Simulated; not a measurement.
**H2InOS−: functionals against CCSD(T) at one geometry**

The atoms stand at a structure displaced at random from a GFN2-xTB minimum. How far do the functionals agree with CCSD(T) there?

Program: an electronic-structure code, Gaussian basis. Level of theory: single points in def2-TZVPPD. These are calculated values, not measurements.

Cores are frozen in the correlated methods. Filled d shells of the heavier atoms are correlated. Core potentials replace the inner electrons past krypton, and spin-orbit coupling is left out.

## 1. The starting structure

SMILES `[O-][InH][SH]`, 5 atoms, charge -1, spin multiplicity 1.

Atoms are counted from 1 here; the program's logs count them from 0.

Bond lengths: O1–In2 1.732 Å, In2–S3 2.517 Å, In2–H4 1.727 Å, S3–H5 1.320 Å. Angles: O1–In2–S3 116.4°, O1–In2–H4 136.8°, S3–In2–H4 106.7°, In2–S3–H5 78.4°.

Coordinates:

```csv
atom,x (Å),y (Å),z (Å)
O1,-1.29940,-1.00370,1.06680
In2,-0.66230,-0.16450,-0.30820
S3,1.67810,0.73540,-0.08480
H4,-1.23480,0.32390,-1.86290
H5,1.49850,0.16590,1.09220
```

## 2. CCSD(T)/def2-TZVPPD

Contents of run/in.yaml:

```yaml
crystal:
  periodic: [false, false, false]
  atoms:
    - {symbol: O, position_ang: [-1.299400, -1.003700, 1.066800]}
    - {symbol: In, position_ang: [-0.662300, -0.164500, -0.308200]}
    - {symbol: S, position_ang: [1.678100, 0.735400, -0.084800]}
    - {symbol: H, position_ang: [-1.234800, 0.323900, -1.862900]}
    - {symbol: H, position_ang: [1.498500, 0.165900, 1.092200]}
basis:
  gaussian: {orbitals: "def2-TZVPPD.json"}
total_charge: -1
correlation: {method: ccsd_t}
output: {forces: true}
```

The basis file named in the input lies beside it (Basis Set Exchange, JSON).

No record of the launch command was kept for these runs.

Standard output:

```text
Functional definition: HF
  name "HF"
  cite "Fock, Z. Phys. 61, 126 (1930) doi:10.1007/BF01340294"
  parent pbe
  exchange = exact_x
  correlation = 0
1233 factors; integrals over basis functions are off by at most 9.0e-4 eV
mean field evaluation 1: about -18033.0794 eV, gradient 3.3e1 eV
mean field evaluation 2: about -18033.1356 eV, gradient 3.4e1 eV
mean field evaluation 4: about -18035.7874 eV, gradient 3.8e0 eV
mean field evaluation 8: about -18035.8458 eV, gradient 3.9e-1 eV
mean field evaluation 16: about -18035.8471 eV, gradient 1.5e-6 eV
mean field -18035.84711517 eV, -662.8051563463 hartree, gradient 1.5e-6 eV, S^2 0.000000; 0 other end points of the search recorded, 0 dependent functions left out
10 core orbitals not correlated: weight in the atoms' cores, before any rotation towards them, 1.000 or more for the frozen orbitals, at most 0.000 for the correlated occupied ones
reference -18035.84711517 eV, -662.8051563463 hartree; 14, 14 occupied and 157, 157 virtual orbitals, 1233 factors
second order -20.41500611 eV of doubles, -0.00000000 eV of singles
cycle   1  -19.62738787 eV  change    7.9e-1 eV  update   1.8e-1
cycle   2  -20.24537201 eV  change   -6.2e-1 eV  update   9.3e-2
cycle   3  -20.46098152 eV  change   -2.2e-1 eV  update   3.9e-2
cycle   4  -20.46969994 eV  change   -8.7e-3 eV  update   1.5e-2
cycle   5  -20.45746499 eV  change    1.2e-2 eV  update   7.1e-3
cycle   6  -20.45634114 eV  change    1.1e-3 eV  update   3.2e-3
cycle   7  -20.45736580 eV  change   -1.0e-3 eV  update   1.5e-3
cycle   8  -20.45714390 eV  change    2.2e-4 eV  update   7.3e-4
cycle   9  -20.45705277 eV  change    9.1e-5 eV  update   2.9e-4
cycle  10  -20.45731241 eV  change   -2.6e-4 eV  update   1.4e-4
cycle  11  -20.45731729 eV  change   -4.9e-6 eV  update   7.5e-5
cycle  12  -20.45722012 eV  change    9.7e-5 eV  update   4.0e-5
cycle  13  -20.45724685 eV  change   -2.7e-5 eV  update   1.8e-5
cycle  14  -20.45722776 eV  change    1.9e-5 eV  update   8.9e-6
cycle  15  -20.45722503 eV  change    2.7e-6 eV  update   3.3e-6
perturbative correction -0.91620799 eV, -0.0336700228 hartree
the calculation of the forces begins
working
working
Total energy: -18057.22054819 eV, -663.5906155223 hartree
Atom 0 at    -1.299400    -1.003700     1.066800 Å, force    -2.509229    -3.470223     5.694394 eV/Å
Atom 1 at    -0.662300    -0.164500    -0.308200 Å, force     2.127895     3.355949    -5.666051 eV/Å
Atom 2 at     1.678100     0.735400    -0.084800 Å, force     0.065548     0.226429    -0.513427 eV/Å
Atom 3 at    -1.234800     0.323900    -1.862900 Å, force     0.087672     0.078860    -0.193521 eV/Å
Atom 4 at     1.498500     0.165900     1.092200 Å, force     0.228114    -0.191015     0.678605 eV/Å
Dipole moment:    -0.052081     0.186048    -0.542480 e Å
```

Run time: 2.8 min. Hardware: 4 threads, shared host; peak memory 3.6 GiB.

## 3. PBE0-D4/def2-TZVPPD

Changes to run/in.yaml since step 2:

```diff
@@ -11,3 +11,3 @@
 total_charge: -1
-correlation: {method: ccsd_t}
-output: {forces: true}
+hamiltonian: {xc: pbe0, dispersion: d4}
+output: {forces: true, orbitals: {seedname: orbitals}}
```

The log in run was not kept; the run's report gives a total energy of -18085.084015 eV.

It took 2.1 s on 4 threads, shared host; peak memory 0.43 GiB.

## 4. wB97M-V/def2-TZVPPD

Changes to run/in.yaml since step 3:

```diff
@@ -11,3 +11,3 @@
 total_charge: -1
-hamiltonian: {xc: pbe0, dispersion: d4}
-output: {forces: true, orbitals: {seedname: orbitals}}
+hamiltonian: {xc: {name: wB97M-V}}
+output: {forces: true}
```

The log in run was not kept; the run's report gives a total energy of -18088.331130 eV.

Wall time 5.5 s (4 threads, shared host); peak memory 0.55 GiB.

## 5. r2SCAN-D4/def2-TZVPPD

Changes to run/in.yaml since step 4:

```diff
@@ -11,3 +11,3 @@
 total_charge: -1
-hamiltonian: {xc: {name: wB97M-V}}
+hamiltonian: {xc: r2scan, dispersion: d4}
 output: {forces: true}
```

The log in run was not kept; the run's report gives a total energy of -18091.362612 eV.

Wall time 2.5 s (4 threads, shared host); peak memory 0.24 GiB.

## 6. PBE-D4/def2-TZVPPD

Changes to run/in.yaml since step 5:

```diff
@@ -11,3 +11,3 @@
 total_charge: -1
-hamiltonian: {xc: r2scan, dispersion: d4}
+hamiltonian: {xc: pbe, dispersion: d4}
 output: {forces: true}
```

Standard output:

```text
Functional definition: PBE
  name "PBE"
  cite "Perdew, Burke & Ernzerhof, Phys. Rev. Lett. 77, 3865 (1996) doi:10.1103/PhysRevLett.77.3865"
[... 1 set-up line as earlier in the session ...]
  parameter kappa = 0.804
  parameter beta = 0.06672455060314922
  exchange = pbe_x(kappa = kappa, mu = beta*pi^2/3)
  correlation = pbe_c(beta = beta)
1051 factors; their error is unknown
mean field evaluation 1: about -18080.6178 eV, gradient 4.4e1 eV
mean field evaluation 2: about -17936.0440 eV, gradient 1.9e2 eV
mean field evaluation 4: about -18084.2146 eV, gradient 1.1e1 eV
mean field evaluation 8: about -18084.4560 eV, gradient 3.5e-1 eV
mean field evaluation 16: about -18084.4416 eV, gradient 3.5e-3 eV
mean field -18084.44162105 eV, -664.5909714986 hartree, gradient 2.3e-5 eV, S^2 0.000000; 0 other end points of the search recorded, 0 dependent functions left out
the calculation of the forces begins
reference -18084.44167245 eV, -664.5909733877 hartree; 24, 24 occupied and 157, 157 virtual orbitals, 1051 factors
Total energy: -18084.55923300 eV, -664.5952936582 hartree
Atom 0 at    -1.299400    -1.003700     1.066800 Å, force    -2.483208    -3.468611     5.720595 eV/Å
Atom 1 at    -0.662300    -0.164500    -0.308200 Å, force     1.932991     3.204070    -5.534025 eV/Å
Atom 2 at     1.678100     0.735400    -0.084800 Å, force     0.321830     0.435004    -0.747036 eV/Å
Atom 3 at    -1.234800     0.323900    -1.862900 Å, force     0.048781     0.147407    -0.371370 eV/Å
Atom 4 at     1.498500     0.165900     1.092200 Å, force     0.179607    -0.317870     0.931837 eV/Å
Dipole moment:    -0.078545     0.152187    -0.483722 e Å
```

Wall time 1.3 s (4 threads, shared host); peak memory 0.22 GiB.

## 7. revPBE-D4/def2-TZVPPD

Changes to run/in.yaml since step 6:

```diff
@@ -11,3 +11,3 @@
 total_charge: -1
-hamiltonian: {xc: pbe, dispersion: d4}
+hamiltonian: {xc: {name: revPBE}, dispersion: d4}
 output: {forces: true}
```

The log in run was not kept; the run's report gives a total energy of -18090.191278 eV.

Run time: 1.3 s. Hardware: 4 threads, shared host; peak memory 0.22 GiB.

## 8. CAM-B3LYP-D4/def2-TZVPPD

Changes to run/in.yaml since step 7:

```diff
@@ -11,3 +11,3 @@
 total_charge: -1
-hamiltonian: {xc: {name: revPBE}, dispersion: d4}
+hamiltonian: {xc: {name: CAM-B3LYP}, dispersion: d4}
 output: {forces: true}
```

Standard output:

```text
Functional definition: CAM-B3LYP
  name "CAM-B3LYP"
  cite "Yanai, Tew & Handy, Chem. Phys. Lett. 393, 51 (2004) doi:10.1016/j.cplett.2004.06.011"
  cite "Iikura, Tsuneda, Yanai & Hirao, J. Chem. Phys. 115, 3540 (2001) doi:10.1063/1.1383587"
  cite "Becke, Phys. Rev. A 38, 3098 (1988) doi:10.1103/PhysRevA.38.3098"
  cite "Lee, Yang & Parr, Phys. Rev. B 37, 785 (1988) doi:10.1103/PhysRevB.37.785"
  cite "Vosko, Wilk & Nusair, Can. J. Phys. 58, 1200 (1980) doi:10.1139/p80-159"
  parameter alpha = 0.19
  parameter beta = 0.46
  parameter omega = 0.33/bohr
  parameter ac = 0.81
  # Exact exchange under (alpha + beta erf(omega r))/r, Becke's under what is left of 1/r.
  exchange = (1 - alpha - beta)*b88_x + beta*b88_x_sr(omega) + alpha*exact_x + beta*exact_x_lr(omega)
  correlation = (1 - ac)*vwn5_c + ac*lyp_c
1152 factors; their error is unknown
323 factors; integrals over basis functions are off by at most 3.6e-5 eV
mean field evaluation 1: about -18086.8324 eV, gradient 4.0e1 eV
mean field evaluation 2: about -18065.8569 eV, gradient 1.1e2 eV
mean field evaluation 4: about -18090.0599 eV, gradient 3.7e0 eV
mean field evaluation 8: about -18090.0849 eV, gradient 4.7e-2 eV
mean field evaluation 16: about -18090.1363 eV, gradient 2.2e-4 eV
mean field -18090.13634541 eV, -664.8002487590 hartree, gradient 5.0e-5 eV, S^2 0.000000; 0 other end points of the search recorded, 0 dependent functions left out
the calculation of the forces begins
reference -18090.13646760 eV, -664.8002532493 hartree; 24, 24 occupied and 157, 157 virtual orbitals, 1152 factors
Total energy: -18090.24116917 eV, -664.8041009611 hartree
Atom 0 at    -1.299400    -1.003700     1.066800 Å, force    -2.270001    -3.176391     5.221988 eV/Å
Atom 1 at    -0.662300    -0.164500    -0.308200 Å, force     1.864149     3.080040    -5.248833 eV/Å
Atom 2 at     1.678100     0.735400    -0.084800 Å, force     0.023170     0.169876    -0.425044 eV/Å
Atom 3 at    -1.234800     0.323900    -1.862900 Å, force     0.098963     0.071150    -0.172921 eV/Å
Atom 4 at     1.498500     0.165900     1.092200 Å, force     0.283718    -0.144675     0.624810 eV/Å
Dipole moment:    -0.041350     0.201015    -0.571244 e Å
```

It took 2.4 s on 4 threads, shared host; peak memory 0.49 GiB.

## 9. Comparison

```csv
method,RMS force component (eV/Å),RMS error against CCSD(T) (eV/Å),angle to CCSD(T) forces (°)
CCSD(T),2.577,reference,reference
PBE0-D4,2.359,0.222,1.0
wB97M-V,2.407,0.171,0.5
r2SCAN-D4,2.432,0.155,1.3
PBE-D4,2.550,0.156,3.4
revPBE-D4,2.609,0.178,3.9
CAM-B3LYP-D4,2.363,0.217,1.0
```

Cost and force error (times from a shared host):

```csv
method,time,RMS force error (eV/Å)
CCSD(T),2.8 min,0
PBE0-D4,2.1 s,0.222
wB97M-V,5.5 s,0.171
r2SCAN-D4,2.5 s,0.155
PBE-D4,1.3 s,0.156
revPBE-D4,1.3 s,0.178
CAM-B3LYP-D4,2.4 s,0.217
```

## 10. Outcome

| quantity | value |
| --- | --- |
| RMS force component | 2.359 to 2.609 eV/Å over the methods |
| RMS force error | PBE0-D4 0.222, wB97M-V 0.171, r2SCAN-D4 0.155, PBE-D4 0.156, revPBE-D4 0.178, CAM-B3LYP-D4 0.217 eV/Å |
| HOMO and LUMO, PBE0-D4 | -1.53 and 3.09 eV |
| T1 diagnostic | 0.022 |

For forces r2SCAN-D4 does best and PBE0-D4 worst. Frozen-core CCSD(T) forces in triple zeta carry basis errors of their own, and this is one geometry, so small gaps rank nothing.
